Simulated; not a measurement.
# MnAu2 (I4/mmm): which electronic and magnetic state is lowest

Task: compare starts of the moments and shells of MnAu2 (I4/mmm) at a fixed cell.

The COD entry's cell or inner coordinates are ideal or old and differ from later refinements, so a difference from it is no clean test against experiment.

Computed with an electronic-structure code (DFT PBEsol, scalar-relativistic, plane waves, PAW, unless a step's input says otherwise).

1 further run of the same task is left out (set aside as unsound or not needed). Runs told in other sessions of the task aren't counted.

**1. Starting point**

The structure is tetragonal, space group I4/mmm (No. 139). Conventional cell: a = 3.352 Å, b = 3.352 Å, c = 8.646 Å, α = 90.00°, β = 90.00°, γ = 90.00°. Mn (site symmetry 4/mmm) has 10 Au at 2.75 to 2.93 Å in its first shell of neighbours. Au (site symmetry 4mm) has 5 Mn at 2.75 to 2.93 Å and 5 Au at 2.78 to 2.83 Å in its first shell of neighbours.

Structure file:

```cif
data_structure
_symmetry_space_group_name_H-M 'P 1'
_symmetry_Int_Tables_number 1
_cell_length_a 4.9304
_cell_length_b 4.9304
_cell_length_c 4.9304
_cell_angle_alpha 140.249
_cell_angle_beta 140.249
_cell_angle_gamma 57.475
_cell_volume 48.59
loop_
_atom_site_label
_atom_site_type_symbol
_atom_site_fract_x
_atom_site_fract_y
_atom_site_fract_z
_atom_site_occupancy
Mn1 Mn 0.00000 0.00000 0.00000 1
Au1 Au 0.33932 0.33932 0.00000 1
Au2 Au 0.66068 0.66068 0.00000 1
```

Origin of the cell: volume kept, shape and atoms relaxed. An earlier run on this cell at PBEsol gave -1.72 GPa at 16.196 Å³/atom (14×14×14 mesh), no gap, spin moments in the atoms' spheres Mn 3.82; Au 0.06 μB.

**2. No spin polarisation**

input.yaml reads:

```yaml
crystal:
  lattice:
    - [-1.6762198479, 1.6762198479, 4.3231106141]
    - [1.6762198479, -1.6762198479, 4.3231106141]
    - [1.6762198479, 1.6762198479, -4.3231106141]
  atoms:
    - { symbol: Mn, position: [0.0, 0.0, 0.0] }
    - { symbol: Au, position: [0.339324743, 0.339324743, 0.0] }
    - { symbol: Au, position: [0.660675257, 0.660675257, 0.0] }
basis:
  ecutwfc: 420
  ecutrho_ratio: 4
kpoints:
  mp_grid: { grid: [14, 14, 14] }
hamiltonian:
  xc: pbesol
scf:
  occupations: { method: gaussian, width: 0.05 }
output:
  forces: true
  stress: true
  eigenvalues: true
```

Started as:

```console
> dft run input.yaml --threads 4 --pin off --max-ram 9216MiB --backend cpu --events-out ev --progress --plain --runs-dir out
```

Standard output, shortened:

```text
Warning: RAYON_NUM_THREADS=4 ignored (pool sized by the plan → 4); use --threads N
[...]
Pseudopotentials: kind: paw
Pseudopotential: Mn, paw, valence charge 15, recommended cutoff 420 eV (normal), Mn.paw
Pseudopotential: Au, paw, valence charge 19, recommended cutoff 420 eV (normal), Au.paw
Functional definition: PBEsol
[...]
Crystal: 3 atoms, lattice volume = 48.587 Å³
Basis set: ecut = 420 eV, 947 PW (Γ), FFT grids on a1+a3, a2+a3, a3, exchange–correlation on 48×48×72 points (8 copies of the dense FFT grid, shifted against one another)
Bands: 32, of which v1, the nominal top of the filled ones, is band 27 counted from 1 (26 counted from 0)
Symmetry: 16 space group operations
[...]
SCF iter   8: F=-29881.265579 eV  HF=-29881.265579 eV  |F-HF|=1.49e-9  |Δ(HF+E_count)|=   1.04e-8  Δρ=3.66e-6  dr2=3.11e-9  ethr=1.89e-10  ⟨swp⟩=3.9  Hψ=23020  notcnv=0
[...]
SCF converged after 8 iterations
Free energy (F): -29881.265579 eV
[...]
E sigma→0 (E₀):  -29881.260011 eV
Entropy (-TS):   -0.011137 eV (-3.712 meV/atom)
Fermi energy:    18.686213 eV
[...]
--- Forces (eV/Å), atoms counted from 1 ---
  atom   1  Mn    -0.00000000     0.00000000    -0.00000000
  atom   2  Au     0.00000000     0.00000000     0.03044331
  atom   3  Au     0.00000000     0.00000000    -0.03044331
[...]
--- Stress (GPa, compression-positive) ---
      -12.616202       0.000000      -0.000000
        0.000000     -12.616202      -0.000000
       -0.000000      -0.000000     -13.443704
  P = ⅓ Tr σ = -12.8920 GPa (-128.920 kbar)
--- Band table (eV; the first three rows and the last of 244) ---
[...]
```

It took 4.9 s on 4 threads of Intel Xeon Platinum 8488C (Sapphire Rapids), shared host; peak memory 0.61 GiB.

Read off: volume 16.196 Å³/atom, pressure -12.89 GPa, metallic.

**3. Antiferromagnetic, doubled cell, propagation vector (0, 0, 1/2)**

input.yaml reads:

```yaml
crystal:
  lattice:
    - [-1.6762198479, 1.6762198479, 4.3231106141]
    - [1.6762198479, -1.6762198479, 4.3231106141]
    - [3.3524396958, 3.3524396958, -8.6462212282]
  atoms:
    - { symbol: Mn, position: [0.0, 0.0, 0.0], spin: 3.5 }
    - { symbol: Au, position: [0.339324743, 0.339324743, 1.0] }
    - { symbol: Au, position: [0.660675257, 0.660675257, 1.0] }
    - { symbol: Mn, position: [0.0, 0.0, 0.5], spin: -3.5 }
    - { symbol: Au, position: [0.339324743, 0.339324743, 0.5] }
    - { symbol: Au, position: [0.660675257, 0.660675257, 0.5] }
basis:
  ecutwfc: 420
  ecutrho_ratio: 4
kpoints:
  mp_grid: { grid: [14, 14, 7] }
hamiltonian:
  xc: pbesol
scf:
  occupations: { method: gaussian, width: 0.05 }
output:
  forces: true
  stress: true
  eigenvalues: true
  populations: true
  write_density: true
  write_potential: true
  elf: true
  volumetric_format: npy
magnetization:
  spin_polarized: true
```

Started as:

```console
> dft run input.yaml --threads 4 --pin off --max-ram 9216MiB --backend cpu --events-out ev --progress --plain --runs-dir out
```

Standard output:

```text
Warning: RAYON_NUM_THREADS=4 ignored (pool sized by the plan → 4); use --threads N
basis.fft_grid_basis auto: the FFT boxes are laid along the combinations [[1, -1, 0], [0, 1, 0], [1, 1, 1]] of the cell's own vectors, 4.741, 4.930 and 4.741 Å long. The dense box has 32×36×32 points. Along the cell's own vectors, as sized, it would have 36×36×72, 2.53 times as many. Of the 8 symmetry operations that the crystal satisfies within crystal.symmetry.tolerance (time reversal apart; of a slab, those that keep its plane) the dense box along the cell's own vectors carries 8, and the one as laid loses 4 of those. basis.fft_grid_basis: typed keeps the cell's own vectors: state it where this run's energies or levels are differenced outside the engine with another run's, or held beside a run that keeps those vectors. Those combinations have planes normal to reciprocal vector 3, as the cell's own vectors have. Each planar average written beside output.write_density, output.write_potential has a row for each plane of the box: 32. The volumetric files lie along those combinations, not along the cell's own vectors: a cube or XSF file states them, and fields.json those of NumPy files.
Engine: dft, x86_64-unknown-linux-gnu
[... 4 set-up lines as earlier in the session ...]
  exchange = pbesol_x
  correlation = pbesol_c
Crystal: 6 atoms, lattice volume = 97.174 Å³
Basis set: ecut = 420 eV, 1883 PW (Γ), FFT grids on a1−a2, a2, a1+a2+a3, exchange–correlation on 64×72×64 points (8 copies of the dense FFT grid, shifted against one another)
Bands: 68, of which v1, the nominal top of the filled ones, is band 53 counted from 1 (52 counted from 0)
Symmetry: 8 space group operations
Space group: Cmmm (ITA 65), of the structure as read, at distance tolerance 4.6e-5 Å
Magnetic group: BNS 65.490 (UNI 588), of the structure as read, at distance tolerance 4.6e-5 Å
k-points: 228 of 1372
Non-local potential: Mn, projectors of the file, l = 0: 3, l = 1: 2, l = 2: 3, l = 3: 1
Non-local potential: Au, projectors of the file, l = 0: 3, l = 1: 2, l = 2: 2, l = 3: 1
PAW form: soft (Blöchl's): semilocal exchange-correlation on the pseudo side does not see the compensation charge
PAW frozen core: Mn, regenerated for the run's functional, and the local potential with it (the file was generated under x = pbe(κ = 0.804, μ = 0.2195149727645171), c = pbe(β = 0.06672455060314922))
PAW frozen core: Au, regenerated for the run's functional, and the local potential with it (the file was generated under x = pbe(κ = 0.804, μ = 0.2195149727645171), c = pbe(β = 0.06672455060314922))
PAW one-centre angular grid: Mn, 590 points (default); XC on 64 Gauss nodes
PAW one-centre angular grid: Au, 590 points (default); XC on 64 Gauss nodes
Initial density: superposition of atomic densities (chi_scale 0.1, normalization cell, long waves kept (reshape's long-wave potential 0.00 eV rms))
Starting moments: Σ|m| = 7 μB on 2 of 6 sites
Starting magnetic order: antiferromagnet; a translation exchanges its spin sublattices: spin-degenerate at every k-point
Initial wavefunctions: pseudopotential atomic-orbital guess
Functional: x = pbesol(κ = 0.804, μ = 0.12345679012345678), c = pbesol(β = 0.046)
SCF iter   1: F=—  HF=-59773.276053 eV  |F-HF|=—  |Δ(HF+E_count)|=         —  Δρ=1.11e-1 (↑1.11e-1 ↓1.11e-1)  dr2=7.56e1  dr2_m=1.82e-1  M=0.000 μB ∫|m|=6.894 μB  β_m=0.30  ethr=3.10e-3  ⟨swp⟩=4.6  Hψ=48429  notcnv=0  defer=289
Mixer restart at iter 1: flushing history
preconditioner: auto → Kerker (q_TF=auto, 2.768 Å⁻¹)  [metal: Δε(μ)=0.000 eV  Ē_g=8.086 eV  σ=0.050 eV  W_gap=0.00  n_scr=28 (ndim 8)  ℏωp=28.7 eV  f_vac=0.000  D(μ)=5.55/eV (n_scr^D=62)]
spin=Collinear: Kerker preconditioning applied to the charge; magnetization (m = ρ↑ − ρ↓) channel mixes plain (no charge-response kernel on spin).
SCF iter   2: F=—  HF=-59769.125680 eV  |F-HF|=—  |Δ(HF+E_count)|=    4.15e0  Δρ=5.20e-2 (↑5.20e-2 ↓5.20e-2)  dr2=1.92e1  dr2_m=2.00e-1  M=0.000 μB ∫|m|=7.452 μB  β_m=0.41  ethr=3.10e-3  ⟨swp⟩=3.0  Hψ=29738  notcnv=0  defer=1909
SCF iter   3: F=—  HF=-59766.240130 eV  |F-HF|=—  |Δ(HF+E_count)|=    2.89e0  Δρ=2.00e-2 (↑2.00e-2 ↓2.00e-2)  dr2=2.26e0  dr2_m=1.51e-1  M=0.000 μB ∫|m|=7.882 μB  β_m=0.53  ethr=3.10e-3  ⟨swp⟩=2.3  Hψ=26129  notcnv=0  defer=1868
SCF iter   4: F=—  HF=-59765.710048 eV  |F-HF|=—  |Δ(HF+E_count)|=   5.30e-1  Δρ=1.14e-2 (↑1.14e-2 ↓1.14e-2)  dr2=2.64e-1  dr2_m=2.56e-2  M=0.000 μB ∫|m|=8.133 μB  β_m=0.65  ethr=2.13e-3  ⟨swp⟩=2.3  Hψ=20428  notcnv=0  defer=1849
SCF iter   5: F=—  HF=-59765.843247 eV  |F-HF|=—  |Δ(HF+E_count)|=   1.33e-1  Δρ=6.89e-3 (↑6.89e-3 ↓6.89e-3)  dr2=1.33e-1  dr2_m=1.16e-2  M=0.000 μB ∫|m|=8.282 μB  β_m=0.83  ethr=2.49e-4  ⟨swp⟩=2.8  Hψ=27582  notcnv=0  defer=1856
SCF iter   6: F=—  HF=-59765.872484 eV  |F-HF|=—  |Δ(HF+E_count)|=   2.92e-2  Δρ=1.85e-3 (↑1.85e-3 ↓1.85e-3)  dr2=5.00e-3  dr2_m=2.20e-3  M=0.000 μB ∫|m|=8.343 μB  β_m=0.91  ethr=1.25e-4  ⟨swp⟩=2.2  Hψ=25219  notcnv=0  defer=1856
SCF iter   7: F=—  HF=-59765.872889 eV  |F-HF|=—  |Δ(HF+E_count)|=   4.05e-4  Δρ=4.39e-4 (↑4.39e-4 ↓4.39e-4)  dr2=3.47e-4  dr2_m=1.02e-4  M=0.000 μB ∫|m|=8.332 μB  β_m=0.96  ethr=4.71e-6  ⟨swp⟩=2.3  Hψ=24377  notcnv=0  defer=1875
SCF iter   8: F=—  HF=-59765.872806 eV  |F-HF|=—  |Δ(HF+E_count)|=   8.30e-5  Δρ=5.75e-5 (↑5.75e-5 ↓5.75e-5)  dr2=9.75e-6  dr2_m=1.02e-6  M=0.000 μB ∫|m|=8.330 μB  β_m=0.98  ethr=3.28e-7  ⟨swp⟩=2.0  Hψ=21604  notcnv=0  defer=1875
SCF iter   9: F=—  HF=-59765.872807 eV  |F-HF|=—  |Δ(HF+E_count)|=   9.07e-7  Δρ=4.04e-5 (↑4.04e-5 ↓4.04e-5)  dr2=2.68e-6  dr2_m=1.05e-6  M=0.000 μB ∫|m|=8.331 μB  β_m=0.99  ethr=9.20e-9  ⟨swp⟩=2.2  Hψ=23333  notcnv=0  defer=1875
SCF iter  10: F=—  HF=-59765.872806 eV  |F-HF|=—  |Δ(HF+E_count)|=   5.82e-7  Δρ=7.83e-6 (↑7.83e-6 ↓7.83e-6)  dr2=3.23e-7  dr2_m=3.83e-9  M=0.000 μB ∫|m|=8.331 μB  β_m=0.99  ethr=2.53e-9  ⟨swp⟩=2.0  Hψ=20766  notcnv=0  defer=1875
SCF iter  11: F=—  HF=-59765.872806 eV  |F-HF|=—  |Δ(HF+E_count)|=   6.70e-9  Δρ=1.28e-6 (↑1.28e-6 ↓1.28e-6)  dr2=2.09e-9  dr2_m=9.13e-10  M=0.000 μB ∫|m|=8.331 μB  β_m=0.99  ethr=3.05e-10  ⟨swp⟩=2.0  Hψ=19108  notcnv=0  defer=1875
SCF iter  12: F=-59765.872806 eV  HF=-59765.872806 eV  |F-HF|=1.10e-9  |Δ(HF+E_count)|=  9.31e-10  Δρ=5.25e-7 (↑5.25e-7 ↓5.25e-7)  dr2=1.13e-9  dr2_m=1.83e-11  M=0.000 μB ∫|m|=8.331 μB  ethr=1.97e-12  ⟨swp⟩=11.6  Hψ=114952  notcnv=0
SCF 1 converged in 12 iterations: F = -59765.872806 eV  dr2 = 1.13e-9
WARN: an SCF from ferromagnetic starting moments (-3.88, 0.00, 0.00, -3.88, 0.00, 0.00 Bohr magnetons, atom by atom) was not made, by what the run has read of turns of its moments that order reads lower: the deck asks for what bars it, or types moments that do (magnetization.spin_polarized, in the input reference, names some of the keys), or the run goes by scf.lower_state_search: light, the default, which as a rule tries one only behind a close that has lost an order of both signs, or on which an open d or half-filled 4f shell of a PAW file has lost a moment that was set nearer to Hund's than to what is left; or, under a Hubbard U, one that names an f shell that the input leaves bare beside given moments, or a larger moment for a shell of low spin that is given one. standard, with a start from the atoms, tries one behind each close (in a relaxation, ahead of its steps or at their end). To set out from that order, type those moments (crystal.atoms[].spin; where shells were raised to Hund's moment, beside crystal.symmetry.detect: false) under scf.lower_state_search: light. The bands of the close that named these starting moments, or of the one ahead of a search that led to it (under cold or Methfessel-Paxton smearing those of the Gaussian ahead of it) read a cost of -555.45 meV for the turn to them, carried on from a small turn (-555.45 by the pairs of d shells alone)
SCF converged after 12 iterations
Magnetization: 0.0000 μB (53.0000 up, 53.0000 down)
Absolute magnetization: 8.3473 μB (∫|ρ↑−ρ↓|, with the PAW one-centre terms)
Spin contamination: 4.3513 ħ² per cell (⟨S²⟩ above its minimum at these occupations)
Per-site moments (μB) at R_I (Å): [(3.8580585154962015, 1.133391815765834), (0.0007045317728740886, 1.1333918157658345), (0.0007045317728733108, 1.133391815765834), (-3.8580585154962015, 1.133391815765834), (-0.0007045317728740294, 1.1333918157658345), (-0.0007045317728732542, 1.133391815765834)]
Free energy (F): -59765.872806 eV
Harris-Foulkes:  -59765.872806 eV  (|F-HF|=1.10e-9)
Internal energy: -59765.867758 eV  (E = F + TS)
E sigma→0 (E₀):  -59765.870282 eV
Entropy (-TS):   -0.005048 eV (-0.841 meV/atom)
Fermi energy:    19.026990 eV
--- Per-component energies (eV) ---
  E_band       = -1337.131401
  E_kinetic    = 3020.735464
  E_local      = -10638.813859  (includes V_loc(G=0)·N_el)
  E_nonlocal   = 804.469797
  E_hartree    = 4461.321598
  E_xc         = -1131.128236
  E_vxc        = -1387.337227  (∫ρ·V_xc dr)
  E_paw        = -40809.301788  (= ΣΔE_a)
  E_vpaw       = -2058.834185  (= ΣTr[D̂ρ^β])
  E_aug_tail   = 0.005511  (compensation charges beyond the density's cutoff)
  E_ewald      = -15474.733463
  E_core_change = 1.577217  (= ΣΔE_core)
  E_smearing   = -0.005048  (= −TS)
  E_closure    = 0.000000  (closes the sum)
  Σ components = -59765.872806   (vs F -59765.872806, Δ=0.00e0)
--- Forces (eV/Å), atoms counted from 1 ---
  atom   1  Mn    -0.00000000     0.00000000     0.00000000
  atom   2  Au     0.00000000     0.00000000    -0.11911376
  atom   3  Au    -0.00000000     0.00000000     0.11911376
  atom   4  Mn     0.00000000     0.00000000     0.00000000
  atom   5  Au     0.00000000     0.00000000    -0.11911376
  atom   6  Au     0.00000000    -0.00000000     0.11911376
  max |Σ_I F_I| component: 4.16e-17 eV/Å
--- Stress (GPa, compression-positive) ---
       -0.733192      -0.009774       0.000000
       -0.009774      -0.733192      -0.000000
        0.000000       0.000000       0.124350
  P = ⅓ Tr σ = -0.4473 GPa (-4.473 kbar)
--- Band table (eV; the first three rows and the last of 456) ---
  k-point 0 ↑: bands = ["-86.8575", "-86.8481", "-86.8481", "-86.8395", "-62.0322", "-57.9093", "-38.3419", "-38.3034", "-38.2914", "-38.2832", "-38.2541", "-38.2457", "-38.2158", "-38.1881", "-38.1823", "-38.1766", "-38.1716", "-38.1630", "-30.9570", "-30.8795", "-30.8668", "-26.8890", "-26.8477", "-26.8153", "9.3767", "11.9587", "12.9127", "12.9752", "13.0437", "13.1462", "13.6879", "13.7943", "13.9299", "13.9396", "14.0748", "14.1930", "14.5805", "14.5846", "14.8268", "14.8291", "14.8818", "15.8133", "15.9082", "15.9598", "15.9996", "16.0500", "16.1077", "16.3489", "16.9809", "17.1145", "17.6529", "18.8876", "18.9282", "19.1802", "20.0645", "20.4803", "21.6249", "21.8410", "22.1261", "22.4512", "23.2727", "23.4441", "24.2301", "28.2123", "28.3355", "28.5433", "28.7991", "28.8358"]
  k-point 1 ↑: bands = ["-86.8573", "-86.8482", "-86.8480", "-86.8396", "-62.0322", "-57.9093", "-38.3419", "-38.3132", "-38.2822", "-38.2776", "-38.2539", "-38.2467", "-38.2192", "-38.1881", "-38.1816", "-38.1806", "-38.1691", "-38.1630", "-30.9572", "-30.8795", "-30.8667", "-26.8892", "-26.8477", "-26.8152", "9.5416", "11.9401", "12.8808", "13.0233", "13.0870", "13.2117", "13.6848", "13.7744", "13.8087", "13.9871", "13.9883", "14.2199", "14.5580", "14.5802", "14.7336", "14.7394", "14.9680", "15.5003", "15.8120", "15.8329", "15.9568", "16.1935", "16.2973", "16.3909", "16.9594", "17.0349", "17.1858", "19.0342", "19.0645", "19.4323", "20.0035", "20.4227", "21.8262", "21.9628", "22.3505", "22.8353", "23.4760", "23.5939", "24.5413", "26.7908", "27.3966", "27.4700", "27.8290", "28.1295"]
  k-point 2 ↑: bands = ["-86.8569", "-86.8487", "-86.8477", "-86.8399", "-62.0323", "-57.9093", "-38.3418", "-38.3230", "-38.2796", "-38.2562", "-38.2526", "-38.2493", "-38.2274", "-38.1920", "-38.1880", "-38.1787", "-38.1653", "-38.1631", "-30.9575", "-30.8795", "-30.8665", "-26.8895", "-26.8478", "-26.8150", "10.0143", "11.8328", "12.8267", "13.1610", "13.2204", "13.4014", "13.4591", "13.6556", "13.7272", "13.8539", "14.0977", "14.2916", "14.3324", "14.4801", "14.5721", "14.5848", "15.0622", "15.1784", "15.2461", "15.7899", "15.8515", "16.2207", "16.3927", "16.4880", "16.9073", "17.0054", "17.2455", "18.9242", "19.2568", "19.9089", "19.9879", "20.3032", "22.1320", "22.5753", "22.7103", "23.3781", "24.0377", "24.0561", "25.1194", "25.5850", "25.9705", "26.1321", "26.8874", "27.0721"]
  k-point 227 ↓: bands = ["-86.8529", "-86.8511", "-86.8455", "-86.8437", "-62.0323", "-57.9093", "-38.3103", "-38.2978", "-38.2859", "-38.2725", "-38.2603", "-38.2588", "-38.2154", "-38.2008", "-38.1965", "-38.1850", "-38.1791", "-38.1546", "-30.9578", "-30.8794", "-30.8668", "-26.8898", "-26.8476", "-26.8153", "12.2606", "12.4063", "12.5310", "12.7042", "12.8641", "12.9340", "13.1207", "13.1513", "13.3676", "13.5214", "13.6022", "13.9277", "14.0276", "14.3835", "14.5084", "14.9004", "15.5764", "15.6493", "15.9501", "16.0096", "16.0678", "16.1371", "16.4609", "16.5462", "16.7950", "17.0974", "17.5948", "17.9260", "18.0083", "19.6576", "20.0163", "20.4581", "20.4792", "20.8727", "21.1800", "22.1875", "22.3578", "23.3370", "28.6212", "29.2861", "30.1854", "30.3932", "30.4352", "30.7239"]
--- Löwdin populations: 6 sites ---
  site symbol       q [e]    m [muB]
     0     Mn     14.5224     4.0625
     1     Au     18.9124    -0.0309
     2     Au     18.9124    -0.0309
     3     Mn     14.5224    -4.0625
     4     Au     18.9124     0.0309
     5     Au     18.9124     0.0309
  spilling = 0.012318 (of n_electrons = 106.000000)
```

Caution: the run may have ended on a state that is not the lowest.

Run time: 41 s. Hardware: 4 threads of Intel Xeon Platinum 8488C (Sapphire Rapids), shared host; peak memory 1.9 GiB.

In short: volume 16.196 Å³/atom, pressure -0.45 GPa, a metal on this mesh, spin moments in the atoms' spheres Mn 3.86, -3.86 μB.

Spin moments on the atoms, as numbers (without spin–orbit coupling a common turn of all moments is arbitrary):

| atom | x (μB) | y (μB) | z (μB) |
| --- | --- | --- | --- |
| Mn1 | 0.00 | 0.00 | 3.86 |
| Mn4 | 0.00 | 0.00 | -3.86 |

Density in a lattice plane of the grid's cell (edges 4.74 and 4.93 Å, at 0.000 of the third edge), which holds Mn and Au.

Values in e/Å³, 12 rows by 12 columns:
```
11.23  2.18  0.33  0.27  0.45  0.71  0.70  0.44  0.28  0.33  2.08 11.01
 0.98  0.32  0.31  0.78  2.74  4.35  2.64  0.71  0.30  0.31  0.91  1.87
 0.21  0.26  0.75  4.31 10.09  9.99  4.21  0.70  0.25  0.21  0.27  0.27
 0.21  0.42  2.41  9.26 14.50  9.32  2.45  0.42  0.21  0.22  0.24  0.21
 0.27  0.59  3.34  8.16  8.32  3.54  0.63  0.28  0.34  0.49  0.48  0.32
 0.31  0.54  1.64  2.85  1.84  0.58  0.33  0.58  1.84  2.85  1.64  0.54
 0.27  0.32  0.48  0.49  0.34  0.28  0.63  3.54  8.32  8.16  3.34  0.59
 0.21  0.21  0.24  0.22  0.21  0.42  2.45  9.32 14.50  9.26  2.41  0.42
 0.21  0.27  0.27  0.21  0.25  0.70  4.21  9.99 10.09  4.31  0.75  0.26
 0.98  1.87  0.91  0.31  0.30  0.71  2.64  4.35  2.74  0.78  0.31  0.32
11.23 11.01  2.08  0.33  0.28  0.44  0.70  0.71  0.45  0.27  0.33  2.18
28.53 11.85  1.10  0.25  0.25  0.32  0.36  0.32  0.25  0.25  1.10 11.85
```
Columns run along the first of these edges and rows up along the second, over one cell in 12 and 12 even steps from the bottom left corner. Atoms in the plane (fractional): Mn at (0.00, 0.00), Au at (0.34, 0.68), Au at (0.66, 0.32).

ELF in the same plane.

Values, 12 rows by 12 columns:
```
0.74 0.42 0.15 0.29 0.28 0.29 0.29 0.27 0.30 0.15 0.41 0.74
0.27 0.15 0.30 0.35 0.46 0.53 0.46 0.35 0.31 0.14 0.26 0.38
0.17 0.28 0.35 0.51 0.65 0.64 0.51 0.35 0.28 0.17 0.14 0.14
0.24 0.27 0.45 0.62 0.77 0.62 0.45 0.27 0.24 0.25 0.26 0.24
0.23 0.28 0.49 0.60 0.61 0.49 0.29 0.23 0.26 0.31 0.31 0.26
0.22 0.27 0.42 0.48 0.42 0.28 0.22 0.28 0.42 0.48 0.42 0.27
0.23 0.26 0.31 0.31 0.26 0.23 0.29 0.49 0.61 0.60 0.49 0.28
0.24 0.24 0.26 0.25 0.24 0.27 0.45 0.62 0.77 0.62 0.45 0.27
0.17 0.14 0.14 0.17 0.28 0.35 0.51 0.64 0.65 0.51 0.35 0.28
0.27 0.38 0.26 0.14 0.31 0.35 0.46 0.53 0.46 0.35 0.30 0.15
0.74 0.74 0.41 0.15 0.30 0.27 0.29 0.29 0.28 0.29 0.15 0.42
0.90 0.76 0.29 0.18 0.28 0.25 0.24 0.25 0.28 0.18 0.29 0.76
```
Columns run along the first of these edges and rows up along the second, over one cell in 12 and 12 even steps from the bottom left corner. Atoms in the plane (fractional): Mn at (0.00, 0.00), Au at (0.34, 0.68), Au at (0.66, 0.32).

Both are smooth fields of the valence electrons: close to the nuclei they are not physical.

Spin density (up less down) in a lattice plane of the grid's cell (edges 4.74 and 4.93 Å, at 0.000 of the third edge), which holds Mn and Au.

Ten even steps from '0' (-0.01 e/Å³) to '9' (7.96 e/Å³):
```
641000000000000000000147
210000000000000000000123
000000000000000000000011
000000000000000000000000
000000000000000000000000
000000000000000000000000
000000000000000000000000
000000000000000000000000
000000000000000000000000
000000000000000000000000
000000000000000000000000
000000000000000000000000
000000000000000000000000
000000000000000000000000
000000000000000000000000
000000000000000000000000
011000000000000000000000
232100000000000000000001
674100000000000000000014
973100000000000000000137
```
Columns run along the first of these edges and rows up along the second, over one cell in 24 and 20 even steps from the bottom left corner. Atoms in the plane (fractional): Mn at (0.00, 0.00), Au at (0.34, 0.68), Au at (0.66, 0.32).

(Part 1 of 4 ends here.)
